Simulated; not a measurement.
# Al on InSb (001), part 3 of 4

The task, for InSb: relax the bulk, prepare the clean (001) slab, then find where and how strongly Al adsorbs.

DFT PBE, scalar-relativistic, plane waves, PAW. The steps go on from the part before.

**8. Al put at a top (Sb) site**

File input.yaml:

```yaml
crystal:
  lattice:
    - [4.6799645423, 0.0, 0.0]
    - [2.3402184606, 4.0528318092, 0.0]
    - [0.0, 0.0, 31.5193435514]
  atoms:
    - { symbol: In, position: [0.666710019, 0.666710019, 0.2696756671] }
    - { symbol: Sb, position: [0.3333809394, 0.3333809394, 0.3004013414] }
    - { symbol: In, position: [0.333289981, 0.333289981, 0.3918322983] }
    - { symbol: Sb, position: [0.6666190606, 0.6666190606, 0.4225579725] }
    - { symbol: In, position: [0.6666622751, 0.6666622751, 0.5151537104] }
    - { symbol: Sb, position: [0.3333369402, 0.3333369402, 0.5450716724] }
    - { symbol: In, position: [0.3332974581, 0.3332974581, 0.6382395207] }
    - { symbol: Sb, position: [0.6666176133, 0.6666176133, 0.673609287] }
    - { symbol: Al, position: [0.6666176133, 0.6666176133, 0.7560983146] }
basis:
  ecutwfc: 420
kpoints:
  mp_grid: { grid: [6, 6, 1] }
hamiltonian:
  xc: pbe
scf:
  occupations: { method: gaussian, width: 0.1 }
output:
  forces: true
  eigenvalues: true
  write_density: true
  write_potential: true
  elf: true
  volumetric_format: npy
relax:
  adjacent_minimum: "off"
  f_tol: 0.03
  max_steps: 70
  constraints: [{ sites: [0, 1, 2, 3] }]
efield:
  axis: 3
  dipole_correction: true
  ramp_width: 0.04
```

Command:

```bash
dft run input.yaml --threads 2 --pin off --max-ram 5120MiB --backend cpu --events-out ev --progress --plain --runs-dir out
```

Output:

```text
Warning: RAYON_NUM_THREADS=2 ignored (pool sized by the plan → 2); use --threads N
Engine: dft, x86_64-unknown-linux-gnu
Pseudopotentials: kind: paw
Pseudopotential: In, paw, valence charge 13, recommended cutoff 420 eV (normal), In.paw
Pseudopotential: Sb, paw, valence charge 15, recommended cutoff 420 eV (normal), Sb.paw
Pseudopotential: Al, paw, valence charge 3, recommended cutoff 420 eV (normal), Al.paw
Functional definition: PBE
  parameter kappa = 0.804
  parameter beta = 0.06672455060314922
  exchange = pbe_x(kappa = kappa, mu = beta*pi^2/3)
  correlation = pbe_c(beta = beta)
Crystal: 9 atoms, lattice volume = 597.831 Å³
Basis set: ecut = 420 eV, 11691 PW (Γ), exchange–correlation on 64×64×432 points (8 copies of the dense FFT grid, shifted against one another)
Bands: 69, of which v1, the nominal top of the filled ones, is band 58 counted from 1 (57 counted from 0)
Symmetry: 2 space group operations
Space group: Cm (ITA 8), of the structure as read, at distance tolerance 8.4e-5 Å
k-points: 13 of 36 (time reversal used)
Non-local potential: In, projectors of the file, l = 0: 2, l = 1: 2, l = 2: 2, l = 3: 2
Non-local potential: Sb, projectors of the file, l = 0: 2, l = 1: 2, l = 2: 2, l = 3: 2
Non-local potential: Al, projectors of the file, l = 0: 2, l = 1: 2, l = 2: 1
PAW form: soft (Blöchl's): semilocal exchange-correlation on the pseudo side does not see the compensation charge
PAW one-centre angular grid: In, 590 points (default); XC on 64 Gauss nodes
PAW one-centre angular grid: Sb, 590 points (default); XC on 64 Gauss nodes
PAW one-centre angular grid: Al, 110 points (default); XC on 64 Gauss nodes
Initial density: superposition of atomic densities (neutral atoms: chi_scale 0, normalization atom), corrected by the library's trained network
Initial wavefunctions: pseudopotential atomic-orbital guess
Functional: x = pbe(κ = 0.804, μ = 0.2195149727645171), c = pbe(β = 0.06672455060314922)
SCF iter   1: F=—  HF=-48864.848383 eV  |F-HF|=—  |Δ(HF+E_count)|=         —  Δρ=1.85e-3  dr2=1.93e-1  ethr=1.77e-3  p=-0.095 e·Å  D=-2.87e-2 V/Å  ΔV_dip=0.91 eV  dr2_dipole=5.86e-3  V_vac-E_F(+/−)=4.42/3.52 eV  ⟨swp⟩=7.8  Hψ=3684  notcnv=0
efield: sawtooth ramp at fractional position 0.9929 (placed from the atoms, in the widest stretch of the axis that holds none; the zero of the levels goes with the place), width 0.0400; the density the first Hamiltonian is built on has a dipole p = -0.095 e·Å; the dipole correction subtracts the counter field D = -2.87e-2 V/Å, which shifts the + side's vacuum level by +0.91 eV against the − side's; the planar-averaged density in the ramp window peaks in size at 1.1e-5 e/Å³
preconditioner: auto → LDOS  [insulator: Δε(μ)=0.146 eV  Ē_g=12.118 eV  σ=0.100 eV  W_gap=0.53  n_scr=98 (ndim 8)  ℏωp=13.2 eV  f_vac=0.427  D(μ)=5.91/eV (n_scr^D=12)  ε∞_Penn≈2.2  β→1.0]
SCF iter   2: F=—  HF=-48864.830689 eV  |F-HF|=—  |Δ(HF+E_count)|=   1.77e-2  Δρ=1.40e-3  dr2=4.67e-2  ethr=1.68e-4  p=-0.105 e·Å  D=-3.17e-2 V/Å  ΔV_dip=1.00 eV  dr2_dipole=1.50e-2  V_vac-E_F(+/−)=4.51/3.51 eV  ⟨swp⟩=2.8  Hψ=1534  notcnv=0  defer=46
SCF iter   3: F=—  HF=-48864.825884 eV  |F-HF|=—  |Δ(HF+E_count)|=   4.81e-3  Δρ=7.93e-4  dr2=2.46e-2  ethr=4.06e-5  p=-0.102 e·Å  D=-3.08e-2 V/Å  ΔV_dip=0.97 eV  dr2_dipole=9.56e-3  V_vac-E_F(+/−)=4.51/3.54 eV  ⟨swp⟩=2.0  Hψ=1395  notcnv=0  defer=46
SCF iter   4: F=—  HF=-48864.823869 eV  |F-HF|=—  |Δ(HF+E_count)|=   2.02e-3  Δρ=4.65e-4  dr2=1.21e-2  ethr=2.14e-5  p=-0.099 e·Å  D=-3.01e-2 V/Å  ΔV_dip=0.95 eV  dr2_dipole=3.86e-3  V_vac-E_F(+/−)=4.50/3.55 eV  ⟨swp⟩=2.0  Hψ=1363  notcnv=0  defer=46
SCF iter   5: F=—  HF=-48864.823473 eV  |F-HF|=—  |Δ(HF+E_count)|=   3.96e-4  Δρ=4.43e-4  dr2=4.69e-3  ethr=1.05e-5  p=-0.096 e·Å  D=-2.92e-2 V/Å  ΔV_dip=0.92 eV  dr2_dipole=1.59e-3  V_vac-E_F(+/−)=4.51/3.59 eV  ⟨swp⟩=2.0  Hψ=1169  notcnv=0  defer=37
SCF iter   6: F=—  HF=-48864.822664 eV  |F-HF|=—  |Δ(HF+E_count)|=   8.09e-4  Δρ=1.08e-4  dr2=4.31e-4  ethr=4.08e-6  p=-0.094 e·Å  D=-2.83e-2 V/Å  ΔV_dip=0.89 eV  dr2_dipole=1.90e-4  V_vac-E_F(+/−)=4.50/3.61 eV  ⟨swp⟩=2.0  Hψ=1150  notcnv=0  defer=37
SCF iter   7: F=—  HF=-48864.822635 eV  |F-HF|=—  |Δ(HF+E_count)|=   2.93e-5  Δρ=4.46e-5  dr2=4.45e-5  ethr=3.75e-7  p=-0.092 e·Å  D=-2.78e-2 V/Å  ΔV_dip=0.88 eV  dr2_dipole=3.85e-8  V_vac-E_F(+/−)=4.50/3.62 eV  ⟨swp⟩=2.0  Hψ=961  notcnv=0  defer=37
SCF iter   8: F=-48864.822637 eV  HF=-48864.822640 eV  |F-HF|=2.84e-6  |Δ(HF+E_count)|=   4.84e-6  Δρ=1.76e-5  dr2=5.09e-6  ethr=1.96e-8  p=-0.091 e·Å  D=-2.77e-2 V/Å  ΔV_dip=0.87 eV  dr2_dipole=5.03e-7  V_vac-E_F(+/−)=4.50/3.63 eV  ⟨swp⟩=20.6  Hψ=10009  notcnv=0
SCF 1 converged in 8 iterations: F = -48864.822637 eV  dr2 = 5.09e-6
relax step   1: F+E_penalty+E_count = -48864.82263672 eV  Δ(F+E_penalty+E_count) = +0.000e0 eV  max|allowed force component| = 1.135e0 eV/Å  Δτ_max = 0.0000 Å  (8 SCF iters, dr2 threshold 2.25e-5 eV, accepted)
[... 12 lines left out ...]
relax step   2: F+E_penalty+E_count = -48864.89699417 eV  Δ(F+E_penalty+E_count) = -7.436e-2 eV  max|allowed force component| = 2.416e-1 eV/Å  Δτ_max = 0.1925 Å  (6 SCF iters, dr2 threshold 8.05e-5 eV, accepted)
[... 10 lines left out ...]
relax step   3: F+E_penalty+E_count = -48864.90531348 eV  Δ(F+E_penalty+E_count) = -8.319e-3 eV  max|allowed force component| = 1.221e-1 eV/Å  Δτ_max = 0.0660 Å  (7 SCF iters, dr2 threshold 3.65e-6 eV, accepted)
[... 9 lines left out ...]
relax step   4: F+E_penalty+E_count = -48864.90795069 eV  Δ(F+E_penalty+E_count) = -2.637e-3 eV  max|allowed force component| = 1.622e-2 eV/Å  Δτ_max = 0.0421 Å  (6 SCF iters, dr2 threshold 9.31e-7 eV, accepted)
[... 8 lines left out ...]
relax step   5: F+E_penalty+E_count = -48864.90795105 eV  Δ(F+E_penalty+E_count) = -3.589e-7 eV  max|allowed force component| = 1.625e-2 eV/Å  Δτ_max = 0.0000 Å  (4 SCF iters, accepted)
WARN: The output density's exchange-correlation potential varies sharply where the density is thin. Do not read a vacuum level from v_tot or v_xc, or from such a field of the output density. On a cell that repeats whose density bears no net charge and no dipole along the vacuum's axis use v_es (v_loc + v_h of the components); under efield.dipole_correction with no amplitude use v_es + v_field, which holds any external_charges[].barrier, or the levels of the report's work_function block, which leave it out; under a non-zero efield.amplitude the vacuum is tilted and has no level; on a cell that repeats and bears such a dipole with no correction it is tilted too, and efield.dipole_correction with no amplitude gives each side of its ramp a level where efield: is served; in a cell that repeats whose density bears a net charge (total_charge, or a fill off its count) it is curved and has none; of a slab under crystal.periodic whose density bears no net charge use v_es, which has a level on each side, short of where the two are joined; of another it falls or rises all the way out and has none; of a slab beside external_charges read slab_vacuum_level instead, which it has where they leave it neutral. The grid or the basis barely resolves most such structure, and the values can differ between equally converged runs; as a rule a tighter scf.convergence.dr2_threshold does not remove it. Where the density itself ripples (under the LDA too) a higher basis.ecutwfc lessens it. The files hold the spikes' plane waves up to the density's cutoff. Files: v_tot_of_output_density and the like, and their columns of v_z.tsv (output.write_potential); v_xc_of_output_density and the like, and their columns of v_comp_z.tsv (output.write_potential_components). Measured: with its Gaussian average of σ = 0.25 Å subtracted twice, the exchange-correlation potential is over 0.1 eV at 3 of the grid points where the equally averaged density (valence and model cores) is under 1e-3 e/Å³, and 0.128 eV at the most among them, at an averaged density of 1.0e-8 e/Å³. See output.write_potential in the manual, Limitations
SCF converged after 4 iterations
Free energy (F): -48864.907951 eV
Harris-Foulkes:  -48864.907951 eV  (|F-HF|=1.47e-8)
Internal energy: -48864.879593 eV  (E = F + TS)
E sigma→0 (E₀):  -48864.893772 eV
Entropy (-TS):   -0.028358 eV (-3.151 meV/atom)
Fermi energy:    1.689007 eV
Dipole field:    D = -0.020896 V/Å  (p = -0.069036 e·Å, saw-weighted, corrected)
Work function:   Φ+ = 4.2793 eV   Φ− = 3.6207 eV
Levels:          The Fermi level and band energies are counted from a zero that moves with the ramp; work functions are not
--- Per-component energies (eV) ---
  E_band       = -1694.501371
  E_kinetic    = 1811.994768
  E_local      = -96786.095876  (includes V_loc(G=0)·N_el)
  E_nonlocal   = 2929.881950
  E_hartree    = 47175.875073
  E_xc         = -1447.946844
  E_vxc        = -801.668515  (∫ρ·V_xc dr)
  E_paw        = -35389.177115  (= ΣΔE_a)
  E_vpaw       = -3197.644073  (= ΣTr[D̂ρ^β])
  E_aug_tail   = 0.000095  (compensation charges beyond the density's cutoff)
  E_efield     = 0.000721  (sawtooth field / dipole correction)
  E_vefield    = -2.715383  (∫n·V_field dr)
  E_ewald      = 32840.587635
  E_smearing   = -0.028358  (= −TS)
  E_closure    = -0.000000  (closes the sum)
  Σ components = -48864.907951   (vs F -48864.907951, Δ=0.00e0)
--- Forces (eV/Å), atoms counted from 1 ---
  atom   1  In    -0.00011497    -0.00006637     0.11050417
  atom   2  Sb     0.00017549     0.00010131    -0.24976481
  atom   3  In     0.00004324     0.00002496     0.19027496
  atom   4  Sb    -0.00010804    -0.00006237    -0.06231946
  atom   5  In     0.00000252     0.00000145     0.01625397
  atom   6  Sb    -0.00000228    -0.00000132    -0.00638897
  atom   7  In    -0.00000063    -0.00000036     0.00198791
  atom   8  Sb    -0.00000523    -0.00000302    -0.01165786
  atom   9  Al     0.00000998     0.00000576     0.01109663
  max |Σ_I F_I| component: 1.35e-5 eV/Å
--- Band table (eV; the first three rows and the last of 13) ---
  k-point 0: bands = ["-27.1714", "-27.1515", "-27.1515", "-27.1264", "-27.1264", "-27.0960", "-27.0899", "-27.0899", "-27.0784", "-27.0784", "-27.0434", "-27.0380", "-27.0380", "-27.0263", "-27.0263", "-26.7835", "-26.7835", "-26.7410", "-26.7410", "-26.7397", "-13.1384", "-13.0882", "-13.0882", "-13.0771", "-13.0694", "-13.0506", "-13.0506", "-13.0370", "-13.0370", "-13.0342", "-13.0342", "-12.9882", "-12.9882", "-12.9813", "-12.9813", "-12.9681", "-12.9398", "-12.9398", "-12.8870", "-12.8870", "-8.8017", "-8.5189", "-8.1709", "-7.8441", "-3.7827", "-3.2535", "-2.2696", "-1.1281", "0.0499", "0.5701", "0.5705", "0.8146", "0.8149", "1.1031", "1.1034", "1.3591", "1.3594", "1.4632", "1.7719", "2.0678", "2.2099", "3.0867", "4.3050", "4.3117", "4.3120", "4.4984", "4.4988", "4.8873", "4.8876"]
[... 3 lines left out ...]
--- Relaxed structure (5 steps of the walk, 5 accepted, 0 SCFs on fresh bases) ---
  F+E_penalty+E_count = -48864.90795105 eV   max|allowed force component| = 1.625e-2 eV/Å
  atoms:
    - { symbol: In, position: [0.6667100190000002, 0.666710019, 0.2696756671000001] }
    - { symbol: Sb, position: [0.3333809394, 0.3333809394, 0.30040134140000013] }
    - { symbol: In, position: [0.33328998100000007, 0.333289981, 0.3918322983000001] }
    - { symbol: Sb, position: [0.6666190606000001, 0.6666190606, 0.4225579725000001] }
    - { symbol: In, position: [0.6666439552455681, 0.6666439552455682, 0.5141333861101637] }
    - { symbol: Sb, position: [0.3333181063690105, 0.33331810636901044, 0.5444142583798024] }
    - { symbol: In, position: [0.3333032289672987, 0.33330322896729864, 0.636236521228539] }
    - { symbol: Sb, position: [0.6666290373222252, 0.6666290373222253, 0.6682858075241012] }
    - { symbol: Al, position: [0.6666310585731514, 0.6666310585731514, 0.7558987111099227] }
```

Wall time 3 min (2 threads of Intel Xeon at 2.70GHz, shared host); peak memory 1.1 GiB.

The steps of the relaxation:

```
step  E - E(step 1) (eV/cell)  largest force component (eV/Å)
   1                   0.0000                          1.1349
   2                  -0.0744                          0.2416
   3                  -0.0827                          0.1221
   4                  -0.0853                          0.0162
   5                  -0.0853                          0.0163
```

Step 1 is the start.

From the log: work function 4.28 eV (top face), 3.62 eV (bottom face); dipole along +c -0.069 e·Å per cell.

Density in a lattice plane of the grid's cell (edges 4.68 and 31.52 Å, at 0.667 of the third edge), which holds In and Sb and Al.

Values in e/Å³, 12 rows by 6 columns:
```
 0.00  0.00  0.00  0.00  0.00  0.00
 0.00  0.00  0.00  0.00  0.01  0.00
 0.05  0.01  0.05  0.15  0.08  0.15
 0.15  0.07  0.15  1.18 21.58  1.17
 0.04  0.06  0.04  0.02  0.02  0.02
 0.09  0.05  0.09  0.76  5.97  0.76
 0.17  0.09  0.17  1.10 18.61  1.09
 0.05  0.08  0.05  0.03  0.02  0.03
 0.07  0.04  0.07  0.51  3.21  0.51
 0.00  0.00  0.00  0.00  0.00  0.00
 0.00  0.00  0.00  0.00  0.00  0.00
 0.00  0.00  0.00  0.00  0.00  0.00
```
Columns run along the first of these edges and rows up along the second, over one cell in 6 and 12 even steps from the bottom left corner. Atoms in the plane (fractional): In at (0.67, 0.27), Sb at (0.67, 0.42), In at (0.67, 0.51), Sb at (0.67, 0.67), Al at (0.67, 0.76).

ELF in the same plane.

Ten even steps from ' ' (0.00) to '@' (0.98):
```
            
            
      ::++::
**  **@@@@@@
++  ++******
--  --**==**
++::++--..--
..::..      
++++++::::::
::::::::  ::
--  --==--==
==::====::==
..::..      
++++++::::::
--..--::..::
      ==++==
            
            
            
            
```
Columns run along the first of these edges and rows up along the second, over one cell in 6 and 20 even steps from the bottom left corner. Atoms in the plane (fractional): In at (0.67, 0.27), Sb at (0.67, 0.42), In at (0.67, 0.51), Sb at (0.67, 0.67), Al at (0.67, 0.76).

Both are smooth fields of the valence electrons: close to the nuclei they are not physical.

Outside the cores ELF peaks at 1.00 beside Al, off the lines to its neighbours, 1.1 Å from Al; 0.99 outside the outer layer, 1.9 Å from Al; 0.91 on the Al–Sb line, 1.1 Å from Al.

(Part 3 of 4 ends here.)
